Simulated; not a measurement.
# Ta5N6: field gradients as cell or settings change

Aim: follow the field gradients at the nuclei of Ta5N6 through further changes. The cell is a COD entry. Planned: ions relaxed at fixed cell; a check of ecutwfc with xc with width with method; functional r2SCAN at the relaxed positions; a check of ecutwfc with ecutrho_ratio.

Computed with an electronic-structure code (DFT, PBE, plane-wave PAW, default files, scalar-relativistic, frozen cores, as far as a step names no other, unless a step's input says otherwise).

## (1) The structure to begin with

It takes space group P6_3/mcm (No. 193, hexagonal). The conventional cell has a = 5.176 Å, b = 5.176 Å, c = 10.353 Å, α = 90.00°, β = 90.00°, γ = 120.00°. Around Ta (site symmetry 32) lie 6 N at 2.14 Å. Around Ta (site symmetry m2m) lie 6 N at 2.14 to 2.18 Å. Around N (site symmetry m) lie 5 Ta at 2.14 to 2.18 Å.

As a file:

```cif
data_structure
_symmetry_space_group_name_H-M 'P 1'
_symmetry_Int_Tables_number 1
_cell_length_a 5.1760
_cell_length_b 5.1760
_cell_length_c 10.3530
_cell_angle_alpha 90.000
_cell_angle_beta 90.000
_cell_angle_gamma 120.000
_cell_volume 240.21
loop_
_atom_site_label
_atom_site_type_symbol
_atom_site_fract_x
_atom_site_fract_y
_atom_site_fract_z
_atom_site_occupancy
Ta1 Ta 0.33333 0.66667 0.00000 1
Ta2 Ta 0.66667 0.33333 0.50000 1
Ta3 Ta 0.66667 0.33333 0.00000 1
Ta4 Ta 0.33333 0.66667 0.50000 1
Ta5 Ta 0.32000 0.00000 0.25000 1
Ta6 Ta 0.32000 0.32000 0.75000 1
Ta7 Ta 0.00000 0.32000 0.25000 1
Ta8 Ta 0.68000 0.00000 0.75000 1
Ta9 Ta 0.68000 0.68000 0.25000 1
Ta10 Ta 0.00000 0.68000 0.75000 1
N1 N 0.34000 0.00000 0.62500 1
N2 N 0.34000 0.34000 0.12500 1
N3 N 0.00000 0.34000 0.62500 1
N4 N 0.66000 0.00000 0.12500 1
N5 N 0.66000 0.66000 0.62500 1
N6 N 0.00000 0.66000 0.12500 1
N7 N 0.00000 0.66000 0.37500 1
N8 N 0.66000 0.66000 0.87500 1
N9 N 0.66000 0.00000 0.37500 1
N10 N 0.00000 0.34000 0.87500 1
N11 N 0.34000 0.34000 0.37500 1
N12 N 0.34000 0.00000 0.87500 1
```

The earlier run gave: no gap over 0.1 eV on the mesh, largest force 0.863 eV/Å, pressure 8.8 GPa.

The printed gradients, by site:

| site | atoms | first shell | V_zz (10²¹ V/m²) | η | C_Q (MHz) |
| --- | --- | --- | --- | --- | --- |
| Ta1 | 1, 2, 3, 4 | 6 N at 2.14 Å | -2.62 | 0.00 | -201 (¹⁸¹Ta) |
| Ta5 | 5, 6, 7, 8, … | 6 N at 2.14–2.18 Å | -7.91 | 0.08 | -606 (¹⁸¹Ta) |
| N | 11, 12, 13, 14, … | 5 Ta at 2.14–2.18 Å | 0.94 | 0.90 | 0.464 (¹⁴N) |

Conventions: |V_zz| ≥ |V_yy| ≥ |V_xx|, η = (V_xx − V_yy)/V_zz, C_Q = eQV_zz/h. Quadrupole moments are those of Pyykkö's year-2017 table.

## (2) Ions relaxed at fixed cell

input.yaml reads:

```yaml
crystal:
  lattice:
    - [5.176, 0.0, 0.0]
    - [-2.588, 4.48254749, 0.0]
    - [0.0, 0.0, 10.353]
  atoms:
    - { symbol: Ta, position: [0.3333333333, 0.6666666667, 0.0] }
    - { symbol: Ta, position: [0.6666666667, 0.3333333333, 0.5] }
    - { symbol: Ta, position: [0.6666666667, 0.3333333333, 0.0] }
    - { symbol: Ta, position: [0.3333333333, 0.6666666667, 0.5] }
    - { symbol: Ta, position: [0.32, 0.0, 0.25] }
    - { symbol: Ta, position: [0.32, 0.32, 0.75] }
    - { symbol: Ta, position: [0.0, 0.32, 0.25] }
    - { symbol: Ta, position: [0.68, 0.0, 0.75] }
    - { symbol: Ta, position: [0.68, 0.68, 0.25] }
    - { symbol: Ta, position: [0.0, 0.68, 0.75] }
    - { symbol: "N", position: [0.34, 0.0, 0.625] }
    - { symbol: "N", position: [0.34, 0.34, 0.125] }
    - { symbol: "N", position: [0.0, 0.34, 0.625] }
    - { symbol: "N", position: [0.66, 0.0, 0.125] }
    - { symbol: "N", position: [0.66, 0.66, 0.625] }
    - { symbol: "N", position: [0.0, 0.66, 0.125] }
    - { symbol: "N", position: [0.0, 0.66, 0.375] }
    - { symbol: "N", position: [0.66, 0.66, 0.875] }
    - { symbol: "N", position: [0.66, 0.0, 0.375] }
    - { symbol: "N", position: [0.0, 0.34, 0.875] }
    - { symbol: "N", position: [0.34, 0.34, 0.375] }
    - { symbol: "N", position: [0.34, 0.0, 0.875] }
kpoints:
  mp_grid: { grid: [8, 8, 4] }
scf:
  occupations: { method: fermi_dirac, width: 0.05 }
hamiltonian:
  xc: pbe
  pseudopotentials: { kind: paw, frozen_core: stored }
output:
  forces: true
  stress: true
  populations: true
  efg: { quadrupole_moments_barn: { Ta: 3.17, "N": 0.02044 } }
relax:
  f_tol: 0.02
  max_steps: 60
```

Started as:

```console
$ dft run input.yaml --threads 4 --pin off --max-ram 8192MiB --backend cpu --events-out ev --progress --plain --runs-dir out
```

Standard output:

```text
Warning: output.stress: scf.convergence.dr2_threshold = 1e-7 eV (the SCF's general default) is looser than the 2.2e-9 eV advised for a printed stress (1e-10 eV for each atom of the cell: 22). What an SCF threshold leaves in a stress goes as its square root, and in the free energy as the threshold itself, and one threshold admits the most on a small cell: of the crystals measured, under no hybrid functional and no lock of the moments, on runs that ended without the residual-converged pass, on stresses that held no estimate of that error, the worst erred by over 100 MPa in a component at 1e-7 eV an atom and by under 5 at 1e-10. Every solve of this run answers to scf.convergence.dr2_threshold, and the tensor of one is reported: a single SCF on the reported geometry and on this run's grids (its basis.xc_grid and basis.ecutrho_ratio typed), with scf.convergence.dr2_threshold at 2.2e-9 eV or tighter, prints it and tightens no other solve. Else set scf.convergence.dr2_threshold to 2.2e-9 eV or tighter. The threshold is an SCF's pass mark: one that does not reach it within its budget of iterations ends unconverged, or closes short of it on a stop that the run arms, and scf.convergence.dr2_threshold's page says what that costs each kind of run
Warning: RAYON_NUM_THREADS=4 ignored (pool sized by the plan → 4); use --threads N
Ta: output.efg is read without spin–orbit coupling, which moves field gradients at and beside such atoms by some per cent and up to a factor of two; PAW files take it under magnetization.noncollinear and magnetization.spin_orbit
Engine: dft, x86_64-unknown-linux-gnu
Pseudopotentials: kind: paw
Pseudopotential: Ta, paw, valence charge 13, recommended cutoff 420 eV (normal), Ta.paw
Pseudopotential: N, paw, valence charge 5, recommended cutoff 420 eV (normal), N.paw
Functional definition: PBE
  parameter kappa = 0.804
  parameter beta = 0.06672455060314922
  exchange = pbe_x(kappa = kappa, mu = beta*pi^2/3)
  correlation = pbe_c(beta = beta)
Crystal: 22 atoms, lattice volume = 240.207 Å³
Basis set: ecut = 420 eV, 4733 PW (Γ), exchange–correlation on 72×72×144 points (8 copies of the dense FFT grid, shifted against one another)
Bands: 117, of which v1, the nominal top of the filled ones, is band 95 counted from 1 (94 counted from 0)
Symmetry: 24 space group operations
Space group: P63/mcm (ITA 193), of the structure as read, at distance tolerance 6.2e-5 Å
k-points: 30 of 256
Non-local potential: Ta, projectors of the file, l = 0: 3, l = 1: 2, l = 2: 2, l = 3: 1
Non-local potential: N, projectors of the file, l = 0: 2, l = 1: 2, l = 2: 1
PAW form: soft (Blöchl's): semilocal exchange-correlation on the pseudo side does not see the compensation charge
PAW one-centre angular grid: Ta, 590 points (default); XC on 64 Gauss nodes
PAW one-centre angular grid: N, 110 points (default); XC on 64 Gauss nodes
Initial density: superposition of atomic densities (neutral atoms: chi_scale 0, normalization atom), corrected by the library's trained network
Initial wavefunctions: pseudopotential atomic-orbital guess
Functional: x = pbe(κ = 0.804, μ = 0.2195149727645171), c = pbe(β = 0.06672455060314922)
SCF iter   1: F=—  HF=-103955.082046 eV  |F-HF|=—  |Δ(HF+E_count)|=         —  Δρ=1.21e-2  dr2=9.22e-1  ethr=1.77e-3  ⟨swp⟩=7.0  Hψ=13683  notcnv=0  defer=104
preconditioner: auto → LDOS  [metal: Δε(μ)=0.007 eV  Ē_g=9.886 eV  σ=0.050 eV  W_gap=0.04  n_scr=68 (ndim 8)  ℏωp=25.1 eV  f_vac=0.018  D(μ)=7.86/eV (n_scr^D=56)  β→1.0]
SCF iter   2: F=—  HF=-103954.975311 eV  |F-HF|=—  |Δ(HF+E_count)|=   1.07e-1  Δρ=7.36e-3  dr2=1.97e-1  ethr=4.85e-4  ⟨swp⟩=3.2  Hψ=5925  notcnv=0  defer=293
SCF iter   3: F=—  HF=-103954.933674 eV  |F-HF|=—  |Δ(HF+E_count)|=   4.16e-2  Δρ=2.18e-3  dr2=2.19e-2  ethr=1.04e-4  ⟨swp⟩=2.6  Hψ=5354  notcnv=0  defer=293
SCF iter   4: F=—  HF=-103954.930441 eV  |F-HF|=—  |Δ(HF+E_count)|=   3.23e-3  Δρ=5.53e-4  dr2=1.54e-3  ethr=1.15e-5  ⟨swp⟩=2.0  Hψ=4494  notcnv=0  defer=293
SCF iter   5: F=—  HF=-103954.930283 eV  |F-HF|=—  |Δ(HF+E_count)|=   1.57e-4  Δρ=1.07e-4  dr2=1.99e-5  ethr=8.09e-7  ⟨swp⟩=2.0  Hψ=4772  notcnv=0  defer=293
SCF iter   6: F=-103954.930286 eV  HF=-103954.930286 eV  |F-HF|=6.01e-8  |Δ(HF+E_count)|=   2.37e-6  Δρ=2.17e-5  dr2=7.92e-7  ethr=5.26e-9  ⟨swp⟩=5.0  Hψ=12483  notcnv=0
SCF 1 converged in 6 iterations: F = -103954.930286 eV  dr2 = 7.92e-7
relax step   1: F+E_penalty+E_count = -103954.93028593 eV  Δ(F+E_penalty+E_count) = +0.000e0 eV  max|allowed force component| = 8.433e-1 eV/Å  Δτ_max = 0.0000 Å  (6 SCF iters, dr2 threshold 1.00e-5 eV, accepted)
[... 10 lines left out ...]
relax step   2: F+E_penalty+E_count = -103955.09026367 eV  Δ(F+E_penalty+E_count) = -1.600e-1 eV  max|allowed force component| = 6.749e-1 eV/Å  Δτ_max = 0.0516 Å  (5 SCF iters, dr2 threshold 4.44e-5 eV, accepted)
[... 7 lines left out ...]
relax step   3: F+E_penalty+E_count = -103955.16695376 eV  Δ(F+E_penalty+E_count) = -7.669e-2 eV  max|allowed force component| = 4.375e-2 eV/Å  Δτ_max = 0.0251 Å  (5 SCF iters, dr2 threshold 2.85e-5 eV, accepted)
[... 7 lines left out ...]
relax step   4: F+E_penalty+E_count = -103955.16789414 eV  Δ(F+E_penalty+E_count) = -9.404e-4 eV  max|allowed force component| = 1.309e-2 eV/Å  Δτ_max = 0.0022 Å  (5 SCF iters, accepted)
NSCF: frozen V_eff on 30 k-points
the band table was solved once a step of the walk had ended and its energy, with any forces and stress, was formed, with the checks that follow a solve (17132 applications of the Hamiltonian). They found nothing against the state; the energy, forces and stress were not computed again (output.eigenvalues in the input reference)
SCF converged after 5 iterations
Free energy (F): -103955.167894 eV
Harris-Foulkes:  -103955.167894 eV  (|F-HF|=1.93e-8)
Internal energy: -103955.106427 eV  (E = F + TS)
E sigma→0 (E₀):  -103955.137160 eV
Entropy (-TS):   -0.061467 eV (-2.794 meV/atom)
Fermi energy:    19.106267 eV
--- Per-component energies (eV) ---
  E_band       = -751.703224
  E_kinetic    = 5262.073019
  E_local      = -7706.853521  (includes V_loc(G=0)·N_el)
  E_nonlocal   = 692.131046
  E_hartree    = 2672.760697
  E_xc         = -2920.989399
  E_vxc        = -2978.003239  (∫ρ·V_xc dr)
  E_paw        = -85498.307409  (= ΣΔE_a)
  E_vpaw       = -1366.577015  (= ΣTr[D̂ρ^β])
  E_aug_tail   = 0.002819  (compensation charges beyond the density's cutoff)
  E_ewald      = -16455.923678
  E_smearing   = -0.061467  (= −TS)
  E_closure    = -0.000000  (closes the sum)
  Σ components = -103955.167894   (vs F -103955.167894, Δ=0.00e0)
--- Forces (eV/Å), atoms counted from 1 ---
  atom   1  Ta    -0.00000000    -0.00000000     0.00000000
  atom   2  Ta     0.00000000     0.00000000     0.00000000
  atom   3  Ta     0.00000000     0.00000000     0.00000000
  atom   4  Ta     0.00000000    -0.00000000     0.00000000
  atom   5  Ta     0.01308523     0.00000000     0.00000000
  atom   6  Ta     0.00654262     0.01133214     0.00000000
  atom   7  Ta    -0.00654262     0.01133214     0.00000000
  atom   8  Ta    -0.01308523    -0.00000000     0.00000000
  atom   9  Ta    -0.00654262    -0.01133214     0.00000000
  atom  10  Ta     0.00654262    -0.01133214     0.00000000
  atom  11  N      0.01189292    -0.00000000    -0.00845703
  atom  12  N      0.00594646     0.01029957    -0.00845703
  atom  13  N     -0.00594646     0.01029957    -0.00845703
  atom  14  N     -0.01189292     0.00000000    -0.00845703
  atom  15  N     -0.00594646    -0.01029957    -0.00845703
  atom  16  N      0.00594646    -0.01029957    -0.00845703
  atom  17  N      0.00594646    -0.01029957     0.00845703
  atom  18  N     -0.00594646    -0.01029957     0.00845703
  atom  19  N     -0.01189292     0.00000000     0.00845703
  atom  20  N     -0.00594646     0.01029957     0.00845703
  atom  21  N      0.00594646     0.01029957     0.00845703
  atom  22  N      0.01189292    -0.00000000     0.00845703
  max |Σ_I F_I| component: 8.67e-18 eV/Å
--- Stress (GPa, compression-positive) ---
        6.944175       0.000000       0.000000
        0.000000       6.944175       0.000000
        0.000000       0.000000       7.453726
  P = ⅓ Tr σ = 7.1140 GPa (71.140 kbar)
--- PAW observables at the nuclei: V_zz in 10²¹ V/m², potentials from the cell's mean, atoms counted from 1 ---
  atom   1  Ta V_zz =    -1.127891   η = 0.0000   by run symmetry: allowed   C_q = -86.4532 MHz
            electrostatic potential = -14498.250612 V   contact ρ = none
  atom   2  Ta V_zz =    -1.127891   η = 0.0000   by run symmetry: allowed   C_q = -86.4532 MHz
            electrostatic potential = -14498.250612 V   contact ρ = none
  atom   3  Ta V_zz =    -1.127891   η = 0.0000   by run symmetry: allowed   C_q = -86.4532 MHz
            electrostatic potential = -14498.250612 V   contact ρ = none
  atom   4  Ta V_zz =    -1.127891   η = 0.0000   by run symmetry: allowed   C_q = -86.4532 MHz
            electrostatic potential = -14498.250612 V   contact ρ = none
  atom   5  Ta V_zz =    -7.996822   η = 0.0717   by run symmetry: allowed   C_q = -612.9585 MHz
            electrostatic potential = -14498.931980 V   contact ρ = none
  atom   6  Ta V_zz =    -7.996822   η = 0.0717   by run symmetry: allowed   C_q = -612.9585 MHz
            electrostatic potential = -14498.931980 V   contact ρ = none
  atom   7  Ta V_zz =    -7.996822   η = 0.0717   by run symmetry: allowed   C_q = -612.9585 MHz
            electrostatic potential = -14498.931980 V   contact ρ = none
  atom   8  Ta V_zz =    -7.996822   η = 0.0717   by run symmetry: allowed   C_q = -612.9585 MHz
            electrostatic potential = -14498.931980 V   contact ρ = none
  atom   9  Ta V_zz =    -7.996822   η = 0.0717   by run symmetry: allowed   C_q = -612.9585 MHz
            electrostatic potential = -14498.931980 V   contact ρ = none
  atom  10  Ta V_zz =    -7.996822   η = 0.0717   by run symmetry: allowed   C_q = -612.9585 MHz
            electrostatic potential = -14498.931980 V   contact ρ = none
  atom  11  N  V_zz =    -0.740714   η = 0.9753   by run symmetry: allowed   C_q = -0.3661 MHz
            electrostatic potential = -527.823026 V   contact ρ = none
  atom  12  N  V_zz =    -0.740714   η = 0.9753   by run symmetry: allowed   C_q = -0.3661 MHz
            electrostatic potential = -527.823026 V   contact ρ = none
  atom  13  N  V_zz =    -0.740714   η = 0.9753   by run symmetry: allowed   C_q = -0.3661 MHz
            electrostatic potential = -527.823026 V   contact ρ = none
  atom  14  N  V_zz =    -0.740714   η = 0.9753   by run symmetry: allowed   C_q = -0.3661 MHz
            electrostatic potential = -527.823026 V   contact ρ = none
  atom  15  N  V_zz =    -0.740714   η = 0.9753   by run symmetry: allowed   C_q = -0.3661 MHz
            electrostatic potential = -527.823026 V   contact ρ = none
  atom  16  N  V_zz =    -0.740714   η = 0.9753   by run symmetry: allowed   C_q = -0.3661 MHz
            electrostatic potential = -527.823026 V   contact ρ = none
  atom  17  N  V_zz =    -0.740714   η = 0.9753   by run symmetry: allowed   C_q = -0.3661 MHz
            electrostatic potential = -527.823026 V   contact ρ = none
  atom  18  N  V_zz =    -0.740714   η = 0.9753   by run symmetry: allowed   C_q = -0.3661 MHz
            electrostatic potential = -527.823026 V   contact ρ = none
  atom  19  N  V_zz =    -0.740714   η = 0.9753   by run symmetry: allowed   C_q = -0.3661 MHz
            electrostatic potential = -527.823026 V   contact ρ = none
  atom  20  N  V_zz =    -0.740714   η = 0.9753   by run symmetry: allowed   C_q = -0.3661 MHz
            electrostatic potential = -527.823026 V   contact ρ = none
  atom  21  N  V_zz =    -0.740714   η = 0.9753   by run symmetry: allowed   C_q = -0.3661 MHz
            electrostatic potential = -527.823026 V   contact ρ = none
  atom  22  N  V_zz =    -0.740714   η = 0.9753   by run symmetry: allowed   C_q = -0.3661 MHz
            electrostatic potential = -527.823026 V   contact ρ = none
--- Band table (eV; the first three rows and the last of 30) ---
  k-point 0: bands = ["-50.5304", "-50.5297", "-50.4829", "-50.4828", "-49.8342", "-49.8334", "-49.7620", "-49.7620", "-49.7620", "-49.7620", "-17.4168", "-17.3428", "-17.3428", "-17.3372", "-17.3372", "-17.2885", "-17.1857", "-17.1111", "-16.9193", "-16.9193", "-16.9184", "-16.9184", "-16.6790", "-16.6790", "-16.6760", "-16.6760", "-16.6266", "-16.6093", "-16.5809", "-16.5631", "-16.4801", "-16.4489", "-16.3879", "-16.3879", "-16.3779", "-16.3779", "-15.9958", "-15.9958", "-15.9953", "-15.9953", "0.9059", "2.0581", "2.4056", "2.9101", "2.9101", "3.1272", "3.1272", "3.3909", "3.3909", "3.5751", "3.5751", "4.0274", "9.5278", "10.2834", "11.1071", "11.1071", "11.4319", "11.5665", "11.8833", "11.8833", "11.8940", "11.9496", "12.2109", "12.2902", "12.2902", "12.3406", "12.3406", "12.6692", "12.6993", "12.6993", "12.9689", "12.9689", "13.1495", "13.5304", "13.5304", "13.5614", "13.5728", "13.5728", "14.1897", "14.1897", "14.2685", "14.3480", "14.3480", "15.3845", "15.3845", "15.5595", "15.5595", "16.5188", "17.2058", "18.1834", "18.3141", "18.4027", "18.4027", "18.4343", "18.5968", "19.2865", "19.9364", "19.9364", "20.0387", "20.0387", "20.1009", "20.3415", "20.8861", "20.9910", "20.9910", "21.0514", "21.0514", "21.0558", "21.0558", "21.2134", "21.2134", "21.3406", "21.3406", "21.7300", "21.7300", "21.7428", "22.2650"]
[... 3 lines left out ...]
--- Relaxed structure (4 steps of the walk, 4 accepted, 0 SCFs on fresh bases) ---
  F+E_penalty+E_count = -103955.16789414 eV   max|allowed force component| = 1.309e-2 eV/Å
  atoms:
    - { symbol: Ta, position: [0.33333333333333337, 0.6666666666666667, 2.856094867062253e-21] }
    - { symbol: Ta, position: [0.6666666666666667, 0.33333333333333337, 0.49999999999999994] }
    - { symbol: Ta, position: [0.6666666666666667, 0.33333333333333337, 2.8560948670622565e-21] }
    - { symbol: Ta, position: [0.33333333333333337, 0.6666666666666667, 0.49999999999999994] }
    - { symbol: Ta, position: [0.32478629992803454, -5.2772045761387907e-20, 0.24999999999999997] }
    - { symbol: Ta, position: [0.32478629992803454, 0.3247862999280345, 0.7499999999999999] }
    - { symbol: Ta, position: [-2.7755575615628914e-17, 0.3247862999280345, 0.24999999999999997] }
    - { symbol: Ta, position: [0.6752137000719655, -5.2772045761387907e-20, 0.7499999999999999] }
    - { symbol: Ta, position: [0.6752137000719655, 0.6752137000719655, 0.24999999999999997] }
    - { symbol: Ta, position: [0.0, 0.6752137000719655, 0.7499999999999999] }
    - { symbol: N, position: [0.33765920920691683, -5.2772045761387907e-20, 0.6215248711259502] }
    - { symbol: N, position: [0.33765920920691683, 0.3376592092069169, 0.1215248711259503] }
    - { symbol: N, position: [2.7755575615628914e-17, 0.3376592092069169, 0.6215248711259502] }
    - { symbol: N, position: [0.6623407907930832, -5.2772045761387907e-20, 0.1215248711259503] }
    - { symbol: N, position: [0.6623407907930832, 0.6623407907930833, 0.6215248711259502] }
    - { symbol: N, position: [5.551115123125783e-17, 0.6623407907930833, 0.1215248711259503] }
    - { symbol: N, position: [0.0, 0.6623407907930832, 0.37847512887404966] }
    - { symbol: N, position: [0.6623407907930832, 0.6623407907930833, 0.8784751288740497] }
    - { symbol: N, position: [0.6623407907930832, -5.2772045761387907e-20, 0.37847512887404966] }
    - { symbol: N, position: [2.7755575615628914e-17, 0.3376592092069169, 0.8784751288740497] }
    - { symbol: N, position: [0.33765920920691683, 0.3376592092069169, 0.37847512887404966] }
    - { symbol: N, position: [0.33765920920691683, -5.2772045761387907e-20, 0.8784751288740497] }
--- Löwdin populations: 22 sites ---
  site symbol       q [e]
     0     Ta     11.9489
     1     Ta     11.9489
     2     Ta     11.9489
     3     Ta     11.9489
     4     Ta     12.1792
     5     Ta     12.1792
     6     Ta     12.1792
     7     Ta     12.1792
     8     Ta     12.1792
     9     Ta     12.1792
    10      N      5.6906
    11      N      5.6906
    12      N      5.6906
    13      N      5.6906
    14      N      5.6906
    15      N      5.6906
    16      N      5.6906
    17      N      5.6906
    18      N      5.6906
    19      N      5.6906
    20      N      5.6906
    21      N      5.6906
  spilling = 0.004430 (of n_electrons = 190.000000)
```

Wall time 12 s (4 threads of AMD EPYC 9R45 (Zen 5), shared host); peak memory 1.4 GiB.

The steps of the relaxation:

| step | energy change (eV) | largest force component (eV/Å) |
| --- | --- | --- |
| 1 | 0.0000 | 0.843 |
| 2 | -0.1600 | 0.675 |
| 3 | -0.2367 | 0.044 |
| 4 | -0.2376 | 0.013 |

Largest displacement: 0.038 Å (atom 11 and its like, N); mean 0.027 Å.

At the end: no gap over 0.1 eV on the mesh, largest force 0.015 eV/Å, pressure 7.1 GPa.

Beside the values of step 1 (V_zz in 10²¹ V/m²):

| site | atoms | V_zz, step 1 | V_zz, step 2 | η, step 1 | η, step 2 |
| --- | --- | --- | --- | --- | --- |
| Ta1 | 1, 2, 3, … | -2.62 | -1.13 | 0.00 | 0.00 |
| Ta5 | 5, 6, 7, … | -7.91 | -8.00 | 0.08 | 0.07 |
| N | 11, 12, 13, … | 0.94 | -0.74 | 0.90 | 0.98 |

Site by site (atoms counted from 1):

```tsv
site	atoms	first shell	V_zz (10²¹ V/m²)	η	C_Q (MHz)
Ta1	1, 2, 3, 4	6 N at 2.13 Å	-1.13	0.00	-86.5 (¹⁸¹Ta)
Ta5	5, 6, 7, 8, …	6 N at 2.17–2.20 Å	-8.00	0.07	-613 (¹⁸¹Ta)
N	11, 12, 13, 14, …	5 Ta at 2.13–2.20 Å	-0.74	0.98	-0.366 (¹⁴N)
```

Direction of the V_zz axis (Cartesian unit vector):

| site | atom | x | y | z |
| --- | --- | --- | --- | --- |
| Ta1 | 1 | 0.00 | 0.00 | 1.00 |
| Ta5 | 5 | 1.00 | 0.00 | 0.00 |

The sizes of the gradients above 0.15 moved by 21 % in the median, 57 % at the site that moves most (small gradients counted from 0.15; Ta1, -2.62 to -1.13), with a change of sign at N (η is near 1 before and after, so this only swaps two nearly equal components). With rigid cores the core electrons don't respond to the crystal's field.

[end of part 1 of 4]
